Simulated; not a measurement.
# Fe2Pt: energy and stress against strain, part 2 of 2

The task, for Fe2Pt: see how energy and stress answer to the strain pattern (0, 0, 1, 0, 0, 0).

DFT PBE, scalar-relativistic, plane waves, PAW. Earlier steps stand in the parts before.

### 8 Changed: mp_grid.grid [14, 14, 6], xc pbesol, preconditioner local_kerker, ecutwfc left out

Contents of input.yaml:

```yaml
crystal:
  lattice:
    - [2.7594431263, 0.0, 0.0]
    - [-1.3797215632, 2.3897478477, 0.0]
    - [0.0, 0.0, 5.7266903381]
  atoms:
    - { symbol: Fe, position: [0.3333333333, 0.6666666667, 0.6505387841], spin: 3.08 }
    - { symbol: Fe, position: [0.6666666667, 0.3333333333, 0.3494612159], spin: 3.08 }
    - { symbol: Pt, position: [0.0, 0.0, 0.0], spin: 0.35 }
kpoints:
  mp_grid: { grid: [14, 14, 6] }
hamiltonian:
  xc: pbesol
scf:
  occupations: { method: gaussian, width: 0.15 }
  mixing: { preconditioner: local_kerker }
output:
  forces: true
  eigenvalues: true
  stress: true
magnetization:
  spin_polarized: true
```

Launch:

```
$ dft run input.yaml --threads 1 --pin off --max-ram 2560MiB --backend cpu --events-out ev --progress --plain --runs-dir out
```

What it wrote:

```text
Warning: RAYON_NUM_THREADS=1 ignored (pool sized by the plan → 1); use --threads N
Engine: dft, x86_64-unknown-linux-gnu
Pseudopotentials: kind: paw
Pseudopotential: Fe, paw, valence charge 16, recommended cutoff 420 eV (normal), Fe.paw
Pseudopotential: Pt, paw, valence charge 18, recommended cutoff 420 eV (normal), Pt.paw
Functional definition: PBEsol
  exchange = pbesol_x
  correlation = pbesol_c
Crystal: 3 atoms, lattice volume = 37.764 Å³
Basis set: ecut = 420 eV, 757 PW (Γ), exchange–correlation on 40×40×80 points (8 copies of the dense FFT grid, shifted against one another)
Bands: 34, of which v1, the nominal top of the filled ones, is band 25 counted from 1 (24 counted from 0)
Symmetry: 12 space group operations
Space group: P-3m1 (ITA 164), of the structure as read, at distance tolerance 3.4e-5 Å
Magnetic group: BNS 164.85 (UNI 1315), of the structure as read, at distance tolerance 3.4e-5 Å
k-points: 128 of 1176
Non-local potential: Fe, projectors of the file, l = 0: 3, l = 1: 2, l = 2: 3, l = 3: 1
Non-local potential: Pt, projectors of the file, l = 0: 3, l = 1: 2, l = 2: 2, l = 3: 1
PAW form: soft (Blöchl's): semilocal exchange-correlation on the pseudo side does not see the compensation charge
PAW frozen core: Fe, regenerated for the run's functional, and the local potential with it (the file was generated under x = pbe(κ = 0.804, μ = 0.2195149727645171), c = pbe(β = 0.06672455060314922))
PAW frozen core: Pt, regenerated for the run's functional, and the local potential with it (the file was generated under x = pbe(κ = 0.804, μ = 0.2195149727645171), c = pbe(β = 0.06672455060314922))
PAW one-centre angular grid: Fe, 590 points (default); XC on 64 Gauss nodes
PAW one-centre angular grid: Pt, 590 points (default); XC on 64 Gauss nodes
Initial density: superposition of atomic densities (chi_scale 0.1, normalization cell)
Starting moments: Σ|m| = 6.51 μB on 3 of 3 sites
Initial wavefunctions: pseudopotential atomic-orbital guess
Functional: x = pbesol(κ = 0.804, μ = 0.12345679012345678), c = pbesol(β = 0.046)
spin=Collinear: local-Kerker preconditioning applied to the charge; magnetization (m = ρ↑ − ρ↓) channel mixes plain (no charge-response kernel on spin).
SCF iter   1: F=—  HF=-21281.225117 eV  |F-HF|=—  |Δ(HF+E_count)|=         —  Δρ=7.51e-2 (↑7.51e-2 ↓5.68e-2)  dr2=7.68e0  dr2_m=4.65e-1  M=5.064 μB ∫|m|=5.117 μB  β_m=0.30  ethr=3.10e-3  ⟨swp⟩=5.1  Hψ=28993  notcnv=0
Mixer restart at iter 1: flushing history
SCF iter   2: F=—  HF=-21280.603517 eV  |F-HF|=—  |Δ(HF+E_count)|=   6.22e-1  Δρ=3.82e-2 (↑3.11e-2 ↓3.82e-2)  dr2=3.30e0  dr2_m=8.57e-2  M=5.346 μB ∫|m|=5.419 μB  β_m=0.47  ethr=3.10e-3  ⟨swp⟩=2.6  Hψ=14307  notcnv=0  defer=658
SCF iter   3: F=—  HF=-21281.126836 eV  |F-HF|=—  |Δ(HF+E_count)|=   5.23e-1  Δρ=1.20e-2 (↑7.68e-3 ↓1.20e-2)  dr2=1.15e-1  dr2_m=9.84e-3  M=5.434 μB ∫|m|=5.549 μB  β_m=0.49  ethr=3.10e-3  ⟨swp⟩=2.7  Hψ=14461  notcnv=0  defer=659
SCF iter   4: F=—  HF=-21281.221441 eV  |F-HF|=—  |Δ(HF+E_count)|=   9.46e-2  Δρ=7.38e-3 (↑7.38e-3 ↓5.23e-3)  dr2=2.72e-2  dr2_m=4.46e-3  M=5.481 μB ∫|m|=5.615 μB  β_m=0.71  ethr=2.30e-4  ⟨swp⟩=1.4  Hψ=11273  notcnv=0  defer=643
SCF iter   5: F=—  HF=-21281.265851 eV  |F-HF|=—  |Δ(HF+E_count)|=   4.44e-2  Δρ=1.26e-3 (↑9.66e-4 ↓1.26e-3)  dr2=7.40e-4  dr2_m=1.27e-4  M=5.449 μB ∫|m|=5.597 μB  β_m=0.80  ethr=5.45e-5  ⟨swp⟩=2.0  Hψ=14063  notcnv=0  defer=643
SCF iter   6: F=—  HF=-21281.267465 eV  |F-HF|=—  |Δ(HF+E_count)|=   1.61e-3  Δρ=3.67e-4 (↑3.67e-4 ↓2.42e-4)  dr2=8.51e-5  dr2_m=9.22e-6  M=5.447 μB ∫|m|=5.599 μB  β_m=0.89  ethr=1.48e-6  ⟨swp⟩=2.0  Hψ=13063  notcnv=0  defer=645
SCF iter   7: F=—  HF=-21281.267476 eV  |F-HF|=—  |Δ(HF+E_count)|=   1.10e-5  Δρ=1.25e-4 (↑1.25e-4 ↓6.13e-5)  dr2=9.85e-6  dr2_m=6.68e-7  M=5.444 μB ∫|m|=5.597 μB  β_m=0.94  ethr=1.70e-7  ⟨swp⟩=2.0  Hψ=12319  notcnv=0  defer=646
SCF iter   8: F=—  HF=-21281.267475 eV  |F-HF|=—  |Δ(HF+E_count)|=   8.92e-7  Δρ=1.48e-5 (↑1.40e-5 ↓1.48e-5)  dr2=2.63e-8  dr2_m=6.43e-8  M=5.445 μB ∫|m|=5.597 μB  β_m=0.86  ethr=1.97e-8  ⟨swp⟩=2.0  Hψ=10250  notcnv=0  defer=645
SCF iter   9: F=—  HF=-21281.267475 eV  |F-HF|=—  |Δ(HF+E_count)|=   7.73e-8  Δρ=1.38e-5 (↑4.72e-6 ↓1.38e-5)  dr2=1.33e-7  dr2_m=1.33e-8  M=5.444 μB ∫|m|=5.597 μB  β_m=0.93  ethr=5.25e-11  ⟨swp⟩=2.0  Hψ=14989  notcnv=0  defer=645
SCF iter  10: F=—  HF=-21281.267475 eV  |F-HF|=—  |Δ(HF+E_count)|=   1.87e-8  Δρ=8.57e-6 (↑8.57e-6 ↓3.88e-6)  dr2=4.92e-8  dr2_m=2.30e-9  M=5.444 μB ∫|m|=5.597 μB  β_m=0.94  ethr=5.25e-11  ⟨swp⟩=2.0  Hψ=14544  notcnv=0  defer=645
iter 11 met the thresholds in force, and the SCF goes on: an eigenvalue changes by 0.82 meV, over its tolerance of 0.50 meV (output.eigenvalues, Limitations)
SCF iter  11: F=-21281.267475 eV  HF=-21281.267475 eV  |F-HF|=4.37e-8  |Δ(HF+E_count)|=  8.29e-10  Δρ=5.12e-6 (↑5.12e-6 ↓4.86e-6)  dr2=4.63e-8  dr2_m=8.04e-11  M=5.444 μB ∫|m|=5.597 μB  β_m=0.97  ethr=5.25e-11  ⟨swp⟩=7.7  Hψ=32945  notcnv=0
SCF iter  12: F=-21281.267475 eV  HF=-21281.267475 eV  |F-HF|=1.24e-10  |Δ(HF+E_count)|=   3.86e-9  Δρ=3.49e-7 (↑3.49e-7 ↓2.06e-7)  dr2=1.23e-10  dr2_m=2.93e-12  M=5.444 μB ∫|m|=5.597 μB  ethr=5.25e-11  ⟨swp⟩=2.0  Hψ=23931  notcnv=0
SCF 1 converged in 12 iterations: F = -21281.267475 eV  dr2 = 1.23e-10
SCF converged after 12 iterations
an eigenvalue changed by more than its tolerance at an iteration that met the thresholds in force, so the SCF went on 1 time: the last check found none over its tolerance
Magnetization: 5.4444 μB (27.7222 up, 22.2778 down)
Absolute magnetization: 5.5975 μB (∫|ρ↑−ρ↓|, with the PAW one-centre terms)
Spin contamination: 0.1161 ħ² per cell (⟨S²⟩ above its minimum at these occupations)
Per-site moments (μB) at R_I (Å): [(2.5589311906344094, 0.9683621110692918), (2.55893119063441, 0.9683621110692918), (0.26536925628098784, 1.0551619144359372)]
Free energy (F): -21281.267475 eV
Harris-Foulkes:  -21281.267475 eV  (|F-HF|=1.24e-10)
Internal energy: -21281.232328 eV  (E = F + TS)
E sigma→0 (E₀):  -21281.249902 eV
Entropy (-TS):   -0.035147 eV (-11.716 meV/atom)
Fermi energy:    20.704208 eV
--- Per-component energies (eV) ---
  E_band       = -544.479954
  E_kinetic    = 1341.061299
  E_local      = -5673.778564  (includes V_loc(G=0)·N_el)
  E_nonlocal   = 646.863526
  E_hartree    = 2319.013426
  E_xc         = -495.289698
  E_vxc        = -606.208551  (∫ρ·V_xc dr)
  E_paw        = -11989.055232  (= ΣΔE_a)
  E_vpaw       = -890.446871  (= ΣTr[D̂ρ^β])
  E_aug_tail   = 0.001840  (compensation charges beyond the density's cutoff)
  E_ewald      = -7430.694310
  E_core_change = 0.645385  (= ΣΔE_core)
  E_smearing   = -0.035147  (= −TS)
  E_closure    = 0.000000  (closes the sum)
  Σ components = -21281.267475   (vs F -21281.267475, Δ=0.00e0)
--- Forces (eV/Å), atoms counted from 1 ---
  atom   1  Fe    -0.00000000     0.00000000    -0.37838725
  atom   2  Fe     0.00000000    -0.00000000     0.37838725
  atom   3  Pt    -0.00000000    -0.00000000     0.00000000
  max |Σ_I F_I| component: 5.55e-17 eV/Å
--- Stress (GPa, compression-positive) ---
        1.969333       0.000000      -0.000000
        0.000000       1.969333      -0.000000
       -0.000000      -0.000000      21.045856
  P = ⅓ Tr σ = 8.3282 GPa (83.282 kbar)
--- Band table (eV; the first three rows and the last of 256) ---
  k-point 0 ↑: bands = ["-78.2682", "-67.4572", "-67.3682", "-33.7892", "-33.5651", "-33.5651", "-33.5116", "-33.4690", "-33.4690", "-32.4917", "-32.2691", "-32.2691", "10.7466", "13.6371", "15.4073", "16.4189", "16.4189", "17.2887", "17.2887", "17.7379", "17.7379", "18.1664", "18.3684", "19.2636", "19.2660", "19.2660", "19.5660", "19.5660", "19.8654", "19.8654", "33.8000", "35.0013", "35.5110", "39.2861"]
  k-point 1 ↑: bands = ["-78.2682", "-67.4573", "-67.3682", "-33.7973", "-33.5654", "-33.5654", "-33.5007", "-33.4687", "-33.4687", "-32.4945", "-32.2691", "-32.2691", "10.8604", "13.5756", "15.1465", "16.4336", "16.4336", "17.2902", "17.2902", "17.5569", "17.8227", "17.8227", "18.6196", "19.1167", "19.1167", "19.2297", "19.2297", "20.0972", "20.2633", "20.2633", "32.0964", "35.4587", "36.5901", "38.8035"]
  k-point 2 ↑: bands = ["-78.2682", "-67.4573", "-67.3681", "-33.8120", "-33.5660", "-33.5660", "-33.4803", "-33.4680", "-33.4680", "-32.5003", "-32.2691", "-32.2691", "11.1395", "13.3738", "14.6504", "16.4532", "16.4532", "17.3474", "17.3850", "17.3850", "17.9098", "17.9098", "18.5244", "18.7154", "18.7154", "19.0894", "19.0894", "20.6307", "20.6307", "21.4675", "30.2113", "35.3509", "37.8541", "39.2790"]
  k-point 127 ↓: bands = ["-78.0781", "-64.4084", "-64.4005", "-32.3975", "-32.3381", "-32.2661", "-30.8443", "-30.8321", "-30.7427", "-30.5728", "-30.5551", "-30.5544", "15.3838", "15.7666", "15.9612", "16.3712", "16.5143", "18.2240", "18.8882", "18.9055", "19.3067", "20.9546", "21.1665", "21.6841", "22.1204", "22.5628", "22.5725", "25.1495", "25.8650", "26.1134", "26.7900", "28.3757", "28.6595", "34.5256"]
```

It took 28 s on 1 thread of Intel Xeon Platinum 8259CL at 2.50GHz (Skylake/Cascade Lake), shared host; peak memory 0.61 GiB.

```
    run     ending   energy change  pressure (GPa)  gap (eV)  abs. moment (μB)  force (eV/Å)  cycles  time
 step 7  converged               -            18.5      0.00              5.66          0.38      12  54 s
variant  converged  not comparable             8.3      0.00              5.60          0.38      12  28 s
```

After a change of functional the difference of the totals has no physical meaning; the pressure goes from 18.5 to 8.3 GPa and the absolute moment goes from 5.66 to 5.60 μB. The k-point mesh changed too. Cost: 28 s against 54 s.

### 9 ε = 0.0375

Contents of input.yaml:

```yaml
crystal:
  lattice:
    - [2.7594431263, 0.0, 0.0]
    - [-1.3797215632, 2.3897478477, 0.0]
    - [0.0, 0.0, 6.4231797035]
  atoms:
    - { symbol: Fe, position: [0.3333333333, 0.6666666667, 0.6505387841], spin: 3.08 }
    - { symbol: Fe, position: [0.6666666667, 0.3333333333, 0.3494612159], spin: 3.08 }
    - { symbol: Pt, position: [0.0, 0.0, 0.0], spin: 0.35 }
basis:
  ecutwfc: 420
kpoints:
  mp_grid: { grid: [18, 18, 8] }
hamiltonian:
  xc: pbe
scf:
  occupations: { method: gaussian, width: 0.15 }
output:
  forces: true
  stress: true
  eigenvalues: true
  populations: true
  write_density: true
  write_potential: true
  elf: true
  volumetric_format: npy
magnetization:
  spin_polarized: true
```

Launch:

```
$ dft run input.yaml --threads 1 --pin off --max-ram 2560MiB --backend cpu --events-out ev --progress --plain --runs-dir out
```

What it wrote, cut to the lines that bear on the results:

```text
Warning: RAYON_NUM_THREADS=1 ignored (pool sized by the plan → 1); use --threads N
[...]
[... 4 set-up lines as earlier in the session ...]
[...]
Crystal: 3 atoms, lattice volume = 42.357 Å³
Basis set: ecut = 420 eV, 843 PW (Γ), exchange–correlation on 40×40×90 points (8 copies of the dense FFT grid, shifted against one another)
Bands: 34, of which v1, the nominal top of the filled ones, is band 25 counted from 1 (24 counted from 0)
[... 1 set-up line as earlier in the session ...]
Space group: P-3m1 (ITA 164), of the structure as read, at distance tolerance 3.5e-5 Å
Magnetic group: BNS 164.85 (UNI 1315), of the structure as read, at distance tolerance 3.5e-5 Å
k-points: 266 of 2592
[...]
Starting moments: Σ|m| = 6.51 μB on 3 of 3 sites
[...]
Per-site moments (μB) at R_I (Å): [(2.871108903711029, 1.0335614709267975), (2.8711089037110304, 1.0335614709267975), (0.30713944465710635, 1.13543492276787)]
Free energy (F): -21483.983486 eV
[...]
E sigma→0 (E₀):  -21483.962110 eV
Entropy (-TS):   -0.042752 eV (-14.251 meV/atom)
Fermi energy:    18.256127 eV
[...]
--- Forces (eV/Å), atoms counted from 1 ---
  atom   1  Fe     0.00000000     0.00000000     0.16608020
  atom   2  Fe    -0.00000000    -0.00000000    -0.16608020
  atom   3  Pt     0.00000000     0.00000000     0.00000000
[...]
--- Stress (GPa, compression-positive) ---
       -4.588660       0.000000      -0.000000
        0.000000      -4.588660      -0.000000
       -0.000000      -0.000000     -10.154498
  P = ⅓ Tr σ = -6.4439 GPa (-64.439 kbar)
--- Band table (eV; the first three rows and the last of 532) ---
[...]
--- Löwdin populations: 3 sites ---
  site symbol       q [e]    m [muB]
     0     Fe     15.6748     2.9229
     1     Fe     15.6748     2.9229
     2     Pt     18.0311     0.3188
  spilling = 0.012388 (of n_electrons = 50.000000)
```

Run time: 60 s. Hardware: 1 thread of Intel Xeon Platinum 8259CL at 2.50GHz (Skylake/Cascade Lake), shared host; peak memory 0.84 GiB.

By site:

```
atom  moment in the atom's sphere (μB)  Löwdin electrons
 Fe1                              2.87             15.67
 Fe2                              2.87             15.67
 Pt3                              0.31             18.03
```

The Löwdin counts miss 0.62 of the 50 electrons, which the atomic orbitals do not span, so they are no charges.

Density in a lattice plane of the grid's cell (edges 2.76 and 6.42 Å, at 0.000 of the third edge), which holds Pt.

Ten even steps from ' ' (0.17 e/Å³) to '@' (11.98 e/Å³):
```
%%**--..      ..--**
--::..          ..::
                    
                    
                    
                    
                    
                    
                    
                    
                    
                    
                    
                    
                    
                    
                    
--::..          ..::
%%**--..      ..--**
@@%%==..      ..==%%
```
Columns run along the first of these edges and rows up along the second, over one cell in 10 and 20 even steps from the bottom left corner. Atoms in the plane (fractional): Pt at (0.00, 0.00).

ELF in the same plane.

Values, 12 rows by 6 columns:
```
0.61 0.55 0.31 0.28 0.31 0.55
0.31 0.31 0.28 0.22 0.28 0.31
0.37 0.30 0.15 0.11 0.15 0.30
0.31 0.21 0.16 0.23 0.16 0.21
0.31 0.25 0.17 0.21 0.17 0.25
0.37 0.34 0.29 0.26 0.29 0.34
0.31 0.25 0.17 0.21 0.17 0.25
0.31 0.21 0.16 0.23 0.16 0.21
0.37 0.30 0.15 0.11 0.15 0.30
0.31 0.31 0.28 0.22 0.28 0.31
0.61 0.55 0.31 0.28 0.31 0.55
0.66 0.66 0.36 0.30 0.36 0.66
```
Columns run along the first of these edges and rows up along the second, over one cell in 6 and 12 even steps from the bottom left corner. Atoms in the plane (fractional): Pt at (0.00, 0.00).

Both are smooth fields of the valence electrons: close to the nuclei they are not physical.

Spin density (up less down) in a lattice plane of the grid's cell (edges 2.76 and 6.42 Å, at 0.000 of the third edge), which holds Pt.

Ten even steps from '0' (-0.03 e/Å³) to '9' (0.23 e/Å³):
```
7642101246
6521000125
2110000011
0001111100
0001343100
0013696310
0024797420
0013454310
0001222100
0000111000
0001222100
0013454310
0024797420
0013696310
0001343100
0001111100
2110000011
6521000125
7642101246
6553111355
```
Columns run along the first of these edges and rows up along the second, over one cell in 10 and 20 even steps from the bottom left corner. Atoms in the plane (fractional): Pt at (0.00, 0.00).

Outside the cores ELF peaks at 0.47 between the atoms, 1.5 Å from Fe.

### 10 ε = 0.1500

Edit input.yaml of step 9 so:

```diff
@@ -4,3 +4,3 @@
     - [-1.3797215632, 2.3897478477, 0.0]
-    - [0.0, 0.0, 6.4231797035]
+    - [0.0, 0.0, 7.119669069]
   atoms:
@@ -22,6 +22,2 @@
   populations: true
-  write_density: true
-  write_potential: true
-  elf: true
-  volumetric_format: npy
 magnetization:
```

Launch:

```
$ dft run input.yaml --threads 1 --pin off --max-ram 2560MiB --backend cpu --events-out ev --progress --plain --runs-dir out
```

What it wrote, cut to the lines that bear on the results:

```text
Warning: RAYON_NUM_THREADS=1 ignored (pool sized by the plan → 1); use --threads N
[...]
[... 4 set-up lines as earlier in the session ...]
[...]
Crystal: 3 atoms, lattice volume = 46.950 Å³
Basis set: ecut = 420 eV, 905 PW (Γ), exchange–correlation on 40×40×96 points (8 copies of the dense FFT grid, shifted against one another)
Bands: 34, of which v1, the nominal top of the filled ones, is band 25 counted from 1 (24 counted from 0)
[... 2 set-up lines as earlier in the session ...]
Magnetic group: BNS 164.85 (UNI 1315), of the structure as read, at distance tolerance 3.6e-5 Å
k-points: 266 of 2592
[...]
Starting moments: Σ|m| = 6.51 μB on 3 of 3 sites
[...]
Per-site moments (μB) at R_I (Å): [(2.989261570893069, 1.1016977810919084), (2.989261570893069, 1.1016977810919084), (0.2529066467555917, 1.138270289604906)]
Free energy (F): -21483.485301 eV
[...]
E sigma→0 (E₀):  -21483.462789 eV
Entropy (-TS):   -0.045023 eV (-15.008 meV/atom)
Fermi energy:    16.005101 eV
[...]
--- Forces (eV/Å), atoms counted from 1 ---
  atom   1  Fe    -0.00000000    -0.00000000     0.64337064
  atom   2  Fe     0.00000000     0.00000000    -0.64337064
  atom   3  Pt     0.00000000     0.00000000     0.00000000
[...]
--- Stress (GPa, compression-positive) ---
      -15.401715      -0.000000       0.000000
        0.000000     -15.401715       0.000000
        0.000000       0.000000     -23.250565
  P = ⅓ Tr σ = -18.0180 GPa (-180.180 kbar)
--- Band table (eV; the first three rows and the last of 532) ---
[...]
--- Löwdin populations: 3 sites ---
  site symbol       q [e]    m [muB]
     0     Fe     15.6578     3.0220
     1     Fe     15.6578     3.0220
     2     Pt     18.0506     0.2608
  spilling = 0.012679 (of n_electrons = 50.000000)
```

Run time: 64 s. Hardware: 1 thread of Intel Xeon Platinum 8259CL at 2.50GHz (Skylake/Cascade Lake), shared host; peak memory 0.88 GiB.

### 11 Results of the scan

Collected from the runs (energy zero: the undisturbed cell):

```
      ε  ΔE (meV/atom)  stress on the pattern (GPa)  pressure (GPa)  moment (μB/cell)
-0.1500          431.0                       -77.84            47.6              4.66
-0.0750           97.9                       -31.76            18.5              5.48
 0.0000            0.0                        -0.21             0.0              5.91
 0.0375           17.0                        10.15            -6.4              6.00
 0.1125          114.8                        19.41           -15.2              6.10
 0.1500          183.0                        23.25           -18.0              6.12
```

### 12 Summary of results

This closing draws on all 2 parts.

```
                                                                                                            quantity                                                                                             value
                                              slope of the stress at ε = 0, from the points at -0.0750, 0 and 0.0375                                                                                           324 GPa
                                    step 3, run with basis.precision f64, eigensolver.kind davidson (against step 2)                                                                                      0.0 meV/atom
step 8, run with mp_grid.grid [14, 14, 6], xc pbesol, preconditioner local_kerker, ecutwfc left out (against step 7)  converged; the pressure goes from 18.5 to 8.3 GPa; the absolute moment goes from 5.66 to 5.60 μB
```

In words: The slope of the stress at zero strain, 324 GPa, estimates C33 with clamped ions in this Cartesian frame; letting the atoms relax could not make it stiffer. The step is wide, so higher orders mix in. No sampled point lies below the undisturbed cell. Compression costs more than tension: 431.0 against 183.0 meV/atom at the ends. Spin-orbit coupling is left out for Pt.
